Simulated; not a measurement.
**SiGeH4 (singlet): inputs that go wrong at distance Ge2–H6 = 5.307 Å**

2 inputs are run for SiGeH4 (singlet) as typed; the log has to tell whether the result can be used and what must change.

Method: the settings change from run to run; program: unnamed code, Gaussian basis.

15 further runs of the same task are left out: 10 that didn't finish, 5 set aside as unsound or not needed.

**1. The geometry**

The geometry derives from a PBE0/def2-TZVP stationary point (not a proven minimum). One bond is set to the value named and the two fragments are kept rigid. No spin-orbit coupling is included. The filled d shell of Ge may be among the frozen orbitals whatever the setting's name suggests; the logs give the count.

6 atoms, charge 0, spin multiplicity 1.

Atoms are counted from 1 here; the program's logs count them from 0.

Bond lengths: Si1–Ge2 2.430 Å, Si1–H3 1.526 Å, Ge2–H4 1.541 Å, Ge2–H5 1.545 Å. Angles: Ge2–Si1–H3 88.8°, Si1–Ge2–H4 114.3°, Si1–Ge2–H5 109.5°, H4–Ge2–H5 107.4°.

**2. Input 1**

File in.yaml:

```yaml
crystal:
  periodic: [false, false, false]
  atoms:
    - {symbol: Si, position_ang: [0.027765, -0.112026, 1.781086]}
    - {symbol: Ge, position_ang: [0.028284, -0.005729, -0.646153]}
    - {symbol: H, position_ang: [0.030452, 1.413692, 1.816104]}
    - {symbol: H, position_ang: [-0.003067, -1.380002, -1.341967]}
    - {symbol: H, position_ang: [1.298272, 0.728884, -1.130672]}
    - {symbol: H, position_ang: [-4.137629, 2.771812, -2.405325]}
basis:
  gaussian: {orbitals: STO-3G, point_charges: [{charge: -0.50, position_ang: [5.054, -0.970, 0.217]}]}
correlation: {method: sc_nevpt2, electrons: outside_noble_gas, active_space: {window: {electrons: 40, orbitals: 30}}}
accuracy: high
scf: {lower_state_search: full}
```

Started as:

```sh
> dft run in.yaml --threads 1 --pin off --events-out ev --progress --plain --max-ram 2393MiB
```

What it wrote:

```text
Functional definition: HF
  name "HF"
  cite "Fock, Z. Phys. 61, 126 (1930) doi:10.1007/BF01340294"
  parent pbe
  exchange = exact_x
  correlation = 0
462 factors; integrals over basis functions are off by at most 1.3e-8 eV
mean field evaluation 1: about -63649.0591 eV, gradient 1.3e1 eV
mean field evaluation 2: about -63649.0790 eV, gradient 1.3e1 eV
mean field evaluation 4: about -63649.9160 eV, gradient 6.4e0 eV
mean field evaluation 8: about -63649.9164 eV, gradient 6.4e0 eV
mean field evaluation 16: about -63653.7601 eV, gradient 1.3e-5 eV
mean field evaluation 32: about -63653.1990 eV, gradient 6.8e0 eV
mean field -63653.76005667 eV, -2339.2325360143 hartree, gradient 2.9e-8 eV, S^2 0.000000; 4 other end points of the search recorded, 0 dependent functions left out; unrestricted orbitals would lower it
reference -63653.76005667 eV, -2339.2325360143 hartree; 25, 25 occupied and 6, 6 virtual orbitals, 462 factors
Error: 40 electrons in 30 orbitals form no window around the highest filled level of the reference
```

It took 0.45 s on 1 thread of Arm Neoverse V1, shared host.

Diagnosis: The run stopped with an error. The active window can't be built from these electrons and orbitals. Cure: choose counts that fit the spin, the electrons and the basis.

**3. Input 2**

File in.yaml:

```yaml
crystal:
  periodic: [false, false, false]
  atoms:
    - {symbol: Si, position_ang: [0.028284, 0.044271, -0.596153]}
    - {symbol: Ge, position_ang: [0.028284, -0.005729, -0.646153]}
    - {symbol: H, position_ang: [0.030452, 1.413692, 1.816104]}
    - {symbol: H, position_ang: [-0.003067, -1.380002, -1.341967]}
    - {symbol: H, position_ang: [1.298272, 0.728884, -1.130672]}
    - {symbol: H, position_ang: [-4.137629, 2.771812, -2.405325]}
basis:
  gaussian: {orbitals: cc-pVDZ}
magnetization: {spin_polarized: true, initial_magnetization: 0}
correlation: {method: mp2, electrons: outside_noble_gas}
accuracy: high
scf: {lower_state_search: light}
output: {forces: true}
```

Launched as before.

What it wrote (excerpt; [...] marks lines left out):

```text
Functional definition: HF
  name "HF"
  cite "Fock, Z. Phys. 61, 126 (1930) doi:10.1007/BF01340294"
  parent pbe
[...]
1167 factors; integrals over basis functions are off by at most 4.3e-9 eV
[...]
mean field -9327.95583757 eV, -342.7960543152 hartree, gradient 2.8e-8 eV, S^2 2.054622; 21 other end points of the search recorded, 0 dependent functions left out
19 core orbitals not correlated: weight in the atoms' cores, before any rotation towards them, 0.402 or more for the frozen orbitals, at most 0.280 for the correlated occupied ones
reference -9327.95583757 eV, -342.7960543152 hartree; 6, 6 occupied and 40, 40 virtual orbitals, 1167 factors
second order -1.09231041 eV of doubles, -0.00000000 eV of singles
[...]
Total energy: -9329.04814798 eV, -342.8361959822 hartree
Atom 0 at     0.028284     0.044271    -0.596153 Å, force   165.016834 780456.640208 780398.961426 eV/Å
Atom 1 at     0.028284    -0.005729    -0.646153 Å, force  -162.673343 -780449.695149 -780397.154149 eV/Å
Atom 2 at     0.030452     1.413692     1.816104 Å, force    -0.510171     0.759818    -1.503338 eV/Å
Atom 3 at    -0.003067    -1.380002    -1.341967 Å, force    -0.534867   -13.124422    -6.455997 eV/Å
Atom 4 at     1.298272     0.728884    -1.130672 Å, force    -1.323967     5.431344     6.143090 eV/Å
Atom 5 at    -4.137629     2.771812    -2.405325 Å, force     0.025514    -0.011799     0.008966 eV/Å
Dipole moment:    -0.197652    -0.240827    -0.004748 e Å
```

Run time: 36 s. Hardware: 1 thread of Arm Neoverse V1, shared host.

What is wrong: The run converged, which proves nothing about the input. One atom lies on top of another. The shortest distance is 0.07 Å, against 1.53 Å in the geometry of step 1. Its energy belongs to another geometry. Fix: restore its position.

**4. How the runs ended**

```tsv
input	level	ended	cause	time
1	NEVPT2(40,30)/STO-3G	stopped by an error	the active window can't be built from these electrons and orbitals	0.45 s
2	MP2 on UHF/cc-pVDZ	converged	one atom lies on top of another	36 s
```

1 stopped by an error, 1 converged. The input that converges on a wrong geometry or spin is the dangerous one: no error points at it, so geometry and ⟨S²⟩ have to be checked.
